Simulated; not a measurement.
**GeP₂H (doublet): wave-function methods side by side, cc-pVDZ**

Aim: climb from Hartree-Fock through coupled cluster for GeP₂H (doublet) at one geometry and basis, and see what each rung misses.

Program: an electronic-structure code, Gaussian basis. Level of theory: cc-pVDZ, core rule «outside noble gas», up to 24 orbitals frozen. These are calculated values, not measurements.

Plan: UHF; CCSD(T) on ROHF; CCSD(T) on UHF; BCCD(T) on ROHF; CISD; CCSDT(Q) on ROHF; CCSDT(Q) on UHF.

36 further runs of the same task are left out: 26 that didn't finish, 10 set aside as unsound or not needed.

## (1) The geometry

The geometry is a PBE0/def2-TZVP stationary point (not a proven minimum). No spin-orbit coupling is included. The filled d shell of Ge may be among the frozen orbitals whatever the setting's name suggests; the logs give the count.

4 atoms, charge 0, spin multiplicity 2.

Atoms are counted from 1 here; the program's logs count them from 0.

Bond lengths: P1–Ge2 2.163 Å, P1–H4 1.428 Å, Ge2–P3 2.065 Å. Angles: Ge2–P1–H4 88.8°, P1–Ge2–P3 175.6°.

As a file:

```xyz
4

P     0.0000   -0.4107    1.5823
Ge    0.0000   -0.2840   -0.5773
P     0.0000   -0.3214   -2.6417
H     0.0000    1.0161    1.6367
```

In the tables R marks a restricted open-shell determinant and U an unrestricted one; energies count from the table's Hartree-Fock row.

## (2) UHF

Contents of in.yaml:

```yaml
crystal:
  periodic: [false, false, false]
  atoms:
    - {symbol: P, position_ang: [0.000000, -0.410687, 1.582284]}
    - {symbol: Ge, position_ang: [-0.000002, -0.284038, -0.577259]}
    - {symbol: P, position_ang: [0.000001, -0.321401, -2.641729]}
    - {symbol: H, position_ang: [0.000002, 1.016125, 1.636704]}
basis:
  gaussian: {orbitals: cc-pVDZ}
magnetization: {spin_polarized: true, initial_magnetization: 1}
hamiltonian: {xc: hf}
output: {orbitals: {seedname: orbitals}}
```

Command:

```bash
dft run in.yaml --threads 1 --pin off --events-out ev --progress --plain --max-ram 2393MiB
```

What it wrote:

```text
Functional definition: HF
  name "HF"
  cite "Fock, Z. Phys. 61, 126 (1930) doi:10.1007/BF01340294"
  parent pbe
  exchange = exact_x
  correlation = 0
758 factors; integrals over basis functions are off by at most 1.3e-3 eV
mean field evaluation 1: about -75029.4874 eV, gradient 1.0e1 eV
mean field evaluation 2: about -75029.4959 eV, gradient 1.0e1 eV
mean field evaluation 4: about -75030.9157 eV, gradient 2.6e0 eV
mean field evaluation 8: about -75031.2540 eV, gradient 5.1e-1 eV
mean field evaluation 16: about -75031.3597 eV, gradient 4.3e-5 eV
mean field evaluation 32: about -75030.0784 eV, gradient 3.4e0 eV
mean field evaluation 64: about -75031.1019 eV, gradient 7.9e-1 eV
mean field evaluation 96: about -75030.0853 eV, gradient 1.5e0 eV
mean field evaluation 128: about -75031.1850 eV, gradient 9.0e-1 eV
mean field -75031.35968530 eV, -2757.3516103526 hartree, gradient 4.3e-5 eV, S^2 1.470472; 6 other end points of the search recorded, 0 dependent functions left out
reference -75031.35968530 eV, -2757.3516103526 hartree; 32, 31 occupied and 36, 37 virtual orbitals, 758 factors
Total energy: -75031.35968530 eV, -2757.3516103526 hartree
```

It took 28 s on 1 thread of Intel Xeon at 2.50GHz, shared host.

From the report: ⟨S²⟩ of the determinant 1.470 (pure doublet: 0.75). The determinant is far from a pure spin state, so its energy mixes those of several spin states (harmless only where they are near-degenerate, as at dissociation).

## (3) CCSD(T) on ROHF

in.yaml: that of step 2 with these lines changed.

```diff
@@ -9,4 +9,3 @@
   gaussian: {orbitals: cc-pVDZ}
-magnetization: {spin_polarized: true, initial_magnetization: 1}
-hamiltonian: {xc: hf}
-output: {orbitals: {seedname: orbitals}}
+magnetization: {spin_polarized: false, initial_magnetization: 1}
+correlation: {method: ccsd_t, electrons: outside_noble_gas}
```

The command is unchanged.

What it wrote:

```text
Functional definition: HF
  name "HF"
  cite "Fock, Z. Phys. 61, 126 (1930) doi:10.1007/BF01340294"
  parent pbe
  exchange = exact_x
  correlation = 0
758 factors; integrals over basis functions are off by at most 1.3e-3 eV
mean field evaluation 1: about -75029.4552 eV, gradient 1.4e1 eV
mean field evaluation 2: about -75029.4638 eV, gradient 1.4e1 eV
mean field evaluation 4: about -75030.4934 eV, gradient 2.9e0 eV
mean field evaluation 8: about -75030.8258 eV, gradient 6.0e-1 eV
mean field evaluation 16: about -75030.8304 eV, gradient 2.6e-6 eV
mean field evaluation 32: about -75030.5058 eV, gradient 1.7e-1 eV
mean field evaluation 64: about -75030.5558 eV, gradient 1.7e0 eV
mean field evaluation 96: about -75027.2774 eV, gradient 2.4e1 eV
mean field evaluation 128: about -75028.3273 eV, gradient 2.2e0 eV
mean field evaluation 160: about -75027.4238 eV, gradient 3.2e-2 eV
mean field evaluation 192: about -75026.2436 eV, gradient 9.0e-2 eV
mean field evaluation 224: about -75030.0625 eV, gradient 7.6e0 eV
mean field evaluation 256: about -75028.1084 eV, gradient 1.4e0 eV
mean field evaluation 288: about -75027.4248 eV, gradient 8.5e-2 eV
mean field evaluation 320: about -75025.9805 eV, gradient 1.3e0 eV
mean field evaluation 352: about -75025.3596 eV, gradient 9.2e0 eV
mean field -75030.83035923 eV, -2757.3321579781 hartree, gradient 2.6e-6 eV, S^2 0.750000; 13 other end points of the search recorded, 0 dependent functions left out
mean field evaluation 384: about -75029.4959 eV, gradient 1.0e1 eV
mean field evaluation 416: about -75031.3597 eV, gradient 1.3e-6 eV
mean field evaluation 448: about -75031.1109 eV, gradient 1.4e0 eV
mean field evaluation 480: about -75031.3391 eV, gradient 6.1e-1 eV
mean field evaluation 512: about -75030.9060 eV, gradient 3.6e0 eV
determinant -75030.83035923 eV, -2757.3321579781 hartree, with singles and doubles -75040.03281752 eV, -2757.6703420827 hartree
determinant -75030.50711866 eV, -2757.3202791064 hartree, with singles and doubles -75040.02087195 eV, -2757.6699030911 hartree
determinant -75030.48181477 eV, -2757.3193492056 hartree, with singles and doubles -75040.04606746 eV, -2757.6708290090 hartree
determinant -75030.32663852 eV, -2757.3136465837 hartree, with singles and doubles -75039.18328401 eV, -2757.6391223023 hartree
determinant -75028.15926610 eV, -2757.2339971161 hartree, with singles and doubles -75037.65518262 eV, -2757.5829656117 hartree
determinant -75027.42384175 eV, -2757.2069707700 hartree, with singles and doubles -75036.79077036 eV, -2757.5511990470 hartree
determinant -75030.83035923 eV, -2757.3321579781 hartree, with singles and doubles -75040.06233888 eV, -2757.6714269729 hartree
determinant -75030.50711866 eV, -2757.3202791064 hartree, with singles and doubles -75040.04164543 eV, -2757.6706665025 hartree
determinant -75030.48181477 eV, -2757.3193492056 hartree, with singles and doubles -75040.05270275 eV, -2757.6710728515 hartree
unrestricted determinant -75031.35968530 eV, -2757.3516103526 hartree, S^2 1.4705
24 core orbitals not correlated: weight in the atoms' cores, before any rotation towards them, 0.999 or more for the frozen orbitals, at most 0.001 for the correlated occupied ones
reference -75030.48181477 eV, -2757.3193492056 hartree; 8, 7 occupied and 36, 37 virtual orbitals, 758 factors
second order -8.63179372 eV of doubles, -0.16312510 eV of singles
cycle   1  -8.98979791 eV  change   -4.2e-1 eV  update   1.2e-1
cycle   2  -9.38509902 eV  change   -4.0e-1 eV  update   5.1e-2
cycle   3  -9.54417132 eV  change   -1.6e-1 eV  update   3.0e-2
cycle   4  -9.55548378 eV  change   -1.1e-2 eV  update   1.5e-2
cycle   5  -9.56425253 eV  change   -8.8e-3 eV  update   1.0e-2
cycle   6  -9.56564557 eV  change   -1.4e-3 eV  update   6.2e-3
cycle   7  -9.56931657 eV  change   -3.7e-3 eV  update   3.7e-3
cycle   8  -9.57092809 eV  change   -1.6e-3 eV  update   1.9e-3
cycle   9  -9.57054174 eV  change    3.9e-4 eV  update   8.9e-4
cycle  10  -9.57086018 eV  change   -3.2e-4 eV  update   4.0e-4
cycle  11  -9.57091746 eV  change   -5.7e-5 eV  update   1.6e-4
cycle  12  -9.57090277 eV  change    1.5e-5 eV  update   8.5e-5
cycle  13  -9.57093100 eV  change   -2.8e-5 eV  update   4.3e-5
cycle  14  -9.57088364 eV  change    4.7e-5 eV  update   2.2e-5
cycle  15  -9.57088504 eV  change   -1.4e-6 eV  update   9.9e-6
perturbative correction -0.56196374 eV, -0.0206517865 hartree
WARN: these amplitudes may be one of several solutions (largest doubles amplitude 0.11, level shift 0.56 eV)
Total energy: -75040.61466354 eV, -2757.6917245298 hartree
```

Wall time 2 min (1 thread of Intel Xeon at 2.50GHz, shared host).

From the report: correlation -10.1328 eV; T1 0.046; largest double amplitude 0.11. The report flags that the cluster equations may have other roots.

## (4) CCSD(T) on UHF

in.yaml: that of step 3 with these lines changed.

```diff
@@ -9,3 +9,3 @@
   gaussian: {orbitals: cc-pVDZ}
-magnetization: {spin_polarized: false, initial_magnetization: 1}
+magnetization: {spin_polarized: true, initial_magnetization: 1}
 correlation: {method: ccsd_t, electrons: outside_noble_gas}
```

The command is unchanged.

What it wrote:

```text
Functional definition: HF
  name "HF"
  cite "Fock, Z. Phys. 61, 126 (1930) doi:10.1007/BF01340294"
  parent pbe
  exchange = exact_x
  correlation = 0
758 factors; integrals over basis functions are off by at most 1.3e-3 eV
mean field evaluation 1: about -75029.4874 eV, gradient 1.0e1 eV
mean field evaluation 2: about -75029.4959 eV, gradient 1.0e1 eV
mean field evaluation 4: about -75030.9157 eV, gradient 2.6e0 eV
mean field evaluation 8: about -75031.2540 eV, gradient 5.1e-1 eV
mean field evaluation 16: about -75031.3597 eV, gradient 4.3e-5 eV
mean field evaluation 32: about -75030.6405 eV, gradient 6.3e-6 eV
mean field evaluation 64: about -75030.4036 eV, gradient 2.3e-3 eV
mean field evaluation 96: about -75030.4036 eV, gradient 1.9e-6 eV
mean field evaluation 128: about -75031.3391 eV, gradient 6.1e-1 eV
mean field evaluation 160: about -75030.9337 eV, gradient 9.3e-1 eV
mean field evaluation 192: about -75028.5988 eV, gradient 1.4e-2 eV
mean field evaluation 224: about -75026.1141 eV, gradient 6.3e0 eV
mean field evaluation 256: about -75028.1535 eV, gradient 1.3e-1 eV
mean field evaluation 288: about -75027.9739 eV, gradient 6.4e0 eV
mean field evaluation 320: about -75028.5451 eV, gradient 2.9e-2 eV
mean field evaluation 352: about -75027.5913 eV, gradient 3.2e0 eV
mean field evaluation 384: about -75028.5984 eV, gradient 4.8e-2 eV
mean field evaluation 416: about -75028.1571 eV, gradient 5.8e-3 eV
mean field evaluation 448: about -75029.1362 eV, gradient 5.6e-1 eV
mean field evaluation 480: about -75027.6931 eV, gradient 2.3e0 eV
mean field evaluation 512: about -75027.7639 eV, gradient 1.1e0 eV
mean field evaluation 544: about -75028.6575 eV, gradient 3.3e-4 eV
mean field evaluation 576: about -75028.5562 eV, gradient 1.5e0 eV
mean field evaluation 608: about -75028.7182 eV, gradient 2.1e0 eV
mean field evaluation 640: about -75028.0413 eV, gradient 7.0e-2 eV
mean field evaluation 672: about -75030.6146 eV, gradient 2.8e-4 eV
mean field evaluation 704: about -75029.4361 eV, gradient 7.7e-1 eV
mean field evaluation 736: about -75028.3840 eV, gradient 4.8e-1 eV
Error: SIGTERM received: run cancelled behind 752 evaluations of the mean field
```

Wall time 2.4 min (1 thread of Intel Xeon at 2.50GHz, shared host).

The run was cut at its time limit; it gives no energy for the table.

## (5) BCCD(T) on ROHF

in.yaml: that of step 4 with these lines changed.

```diff
@@ -9,3 +9,3 @@
   gaussian: {orbitals: cc-pVDZ}
-magnetization: {spin_polarized: true, initial_magnetization: 1}
-correlation: {method: ccsd_t, electrons: outside_noble_gas}
+magnetization: {spin_polarized: false, initial_magnetization: 1}
+correlation: {method: bccd_t, electrons: outside_noble_gas}
```

The command is unchanged.

What it wrote:

```text
Functional definition: HF
  name "HF"
  cite "Fock, Z. Phys. 61, 126 (1930) doi:10.1007/BF01340294"
  parent pbe
  exchange = exact_x
  correlation = 0
758 factors; integrals over basis functions are off by at most 1.3e-3 eV
mean field evaluation 1: about -75029.4552 eV, gradient 1.4e1 eV
mean field evaluation 2: about -75029.4638 eV, gradient 1.4e1 eV
mean field evaluation 4: about -75030.4934 eV, gradient 2.9e0 eV
mean field evaluation 8: about -75030.8258 eV, gradient 6.0e-1 eV
mean field evaluation 16: about -75030.8304 eV, gradient 2.6e-6 eV
mean field evaluation 32: about -75030.5058 eV, gradient 1.7e-1 eV
mean field evaluation 64: about -75030.5558 eV, gradient 1.7e0 eV
mean field evaluation 96: about -75027.2774 eV, gradient 2.4e1 eV
mean field evaluation 128: about -75028.3273 eV, gradient 2.2e0 eV
mean field evaluation 160: about -75027.4238 eV, gradient 3.2e-2 eV
mean field evaluation 192: about -75026.2436 eV, gradient 9.0e-2 eV
mean field evaluation 224: about -75030.0625 eV, gradient 7.6e0 eV
mean field evaluation 256: about -75028.1084 eV, gradient 1.4e0 eV
mean field evaluation 288: about -75027.4248 eV, gradient 8.5e-2 eV
mean field evaluation 320: about -75025.9805 eV, gradient 1.3e0 eV
mean field evaluation 352: about -75025.3596 eV, gradient 9.2e0 eV
mean field -75030.83035923 eV, -2757.3321579781 hartree, gradient 2.6e-6 eV, S^2 0.750000; 13 other end points of the search recorded, 0 dependent functions left out
mean field evaluation 384: about -75029.4959 eV, gradient 1.0e1 eV
mean field evaluation 416: about -75031.3597 eV, gradient 1.3e-6 eV
mean field evaluation 448: about -75031.1109 eV, gradient 1.4e0 eV
mean field evaluation 480: about -75031.3391 eV, gradient 6.1e-1 eV
mean field evaluation 512: about -75030.9060 eV, gradient 3.6e0 eV
determinant -75030.83035923 eV, -2757.3321579781 hartree, with singles and doubles -75040.03281752 eV, -2757.6703420827 hartree
determinant -75030.50711866 eV, -2757.3202791064 hartree, with singles and doubles -75040.02087195 eV, -2757.6699030911 hartree
determinant -75030.48181477 eV, -2757.3193492056 hartree, with singles and doubles -75040.04606746 eV, -2757.6708290090 hartree
determinant -75030.32663852 eV, -2757.3136465837 hartree, with singles and doubles -75039.18328401 eV, -2757.6391223023 hartree
determinant -75028.15926610 eV, -2757.2339971161 hartree, with singles and doubles -75037.65518262 eV, -2757.5829656117 hartree
determinant -75027.42384175 eV, -2757.2069707700 hartree, with singles and doubles -75036.79077036 eV, -2757.5511990470 hartree
determinant -75030.83035923 eV, -2757.3321579781 hartree, with singles and doubles -75040.06233888 eV, -2757.6714269729 hartree
determinant -75030.50711866 eV, -2757.3202791064 hartree, with singles and doubles -75040.04164543 eV, -2757.6706665025 hartree
determinant -75030.48181477 eV, -2757.3193492056 hartree, with singles and doubles -75040.05270275 eV, -2757.6710728515 hartree
unrestricted determinant -75031.35968530 eV, -2757.3516103526 hartree, S^2 1.4705
24 core orbitals not correlated: weight in the atoms' cores, before any rotation towards them, 0.999 or more for the frozen orbitals, at most 0.001 for the correlated occupied ones
reference -75030.48181477 eV, -2757.3193492056 hartree; 8, 7 occupied and 36, 37 virtual orbitals, 758 factors
second order -8.63179372 eV of doubles, -0.16312510 eV of singles
cycle   1  -9.56266005 eV  change    8.2e-3 eV  update   2.9e-2
cycle   2  -9.57748260 eV  change   -1.5e-2 eV  update   1.7e-2
cycle   3  -9.57906967 eV  change   -1.6e-3 eV  update   8.5e-3
cycle   4  -9.57234708 eV  change    6.7e-3 eV  update   6.2e-3
cycle   5  -9.57682125 eV  change   -4.5e-3 eV  update   4.1e-3
cycle   6  -9.57575936 eV  change    1.1e-3 eV  update   2.2e-3
cycle   7  -9.57615474 eV  change   -4.0e-4 eV  update   1.4e-3
cycle   8  -9.57591948 eV  change    2.4e-4 eV  update   9.0e-4
cycle   9  -9.57582679 eV  change    9.3e-5 eV  update   4.9e-4
cycle  10  -9.57585239 eV  change   -2.6e-5 eV  update   2.7e-4
cycle  11  -9.57593245 eV  change   -8.0e-5 eV  update   1.7e-4
cycle  12  -9.57593024 eV  change    2.2e-6 eV  update   1.0e-4
cycle  13  -9.57595663 eV  change   -2.6e-5 eV  update   4.7e-5
cycle  14  -9.57592981 eV  change    2.7e-5 eV  update   2.3e-5
cycle  15  -9.57593390 eV  change   -4.1e-6 eV  update   1.0e-5
perturbative correction -0.55144649 eV, -0.0202652846 hartree
WARN: these amplitudes may be one of several solutions (largest doubles amplitude 0.11, level shift 0.56 eV)
Total energy: -75040.60919516 eV, -2757.6915235703 hartree
```

Wall time 1.9 min (1 thread of Intel Xeon at 2.50GHz, shared host).

From the report: correlation -10.1274 eV; largest double amplitude 0.11. The report flags that the cluster equations may have other roots.

## (6) CISD

in.yaml: that of step 5 with these lines changed.

```diff
@@ -10,2 +10,2 @@
 magnetization: {spin_polarized: false, initial_magnetization: 1}
-correlation: {method: bccd_t, electrons: outside_noble_gas}
+correlation: {active_space: {ras: {orbitals: [7, 1, 36], electrons: 15, max_holes: 2, max_particles: 2}, fixed_orbitals: true}}
```

Launched as before.

What it wrote:

```text
Functional definition: HF
  name "HF"
  cite "Fock, Z. Phys. 61, 126 (1930) doi:10.1007/BF01340294"
  parent pbe
  exchange = exact_x
  correlation = 0
758 factors; integrals over basis functions are off by at most 1.3e-3 eV
mean field evaluation 1: about -75029.4552 eV, gradient 1.4e1 eV
mean field evaluation 2: about -75029.4638 eV, gradient 1.4e1 eV
mean field evaluation 4: about -75030.4934 eV, gradient 2.9e0 eV
mean field evaluation 8: about -75030.8258 eV, gradient 6.0e-1 eV
mean field evaluation 16: about -75030.8304 eV, gradient 2.6e-6 eV
mean field evaluation 32: about -75030.3266 eV, gradient 1.9e-2 eV
mean field evaluation 64: about -75030.3240 eV, gradient 4.7e-1 eV
mean field -75030.83035923 eV, -2757.3321579781 hartree, gradient 2.6e-6 eV, S^2 0.750000; 10 other end points of the search recorded, 0 dependent functions left out
reference -75030.83035923 eV, -2757.3321579781 hartree; 32, 31 occupied and 36, 37 virtual orbitals, 758 factors
state -75038.70729292 eV, -2757.6216299522 hartree
Total energy: -75038.70729292 eV, -2757.6216299522 hartree
```

It took 49 s on 1 thread of Intel Xeon at 2.50GHz, shared host.

From the report: 86,646 determinants.

(Continued in part 2 of 2.)
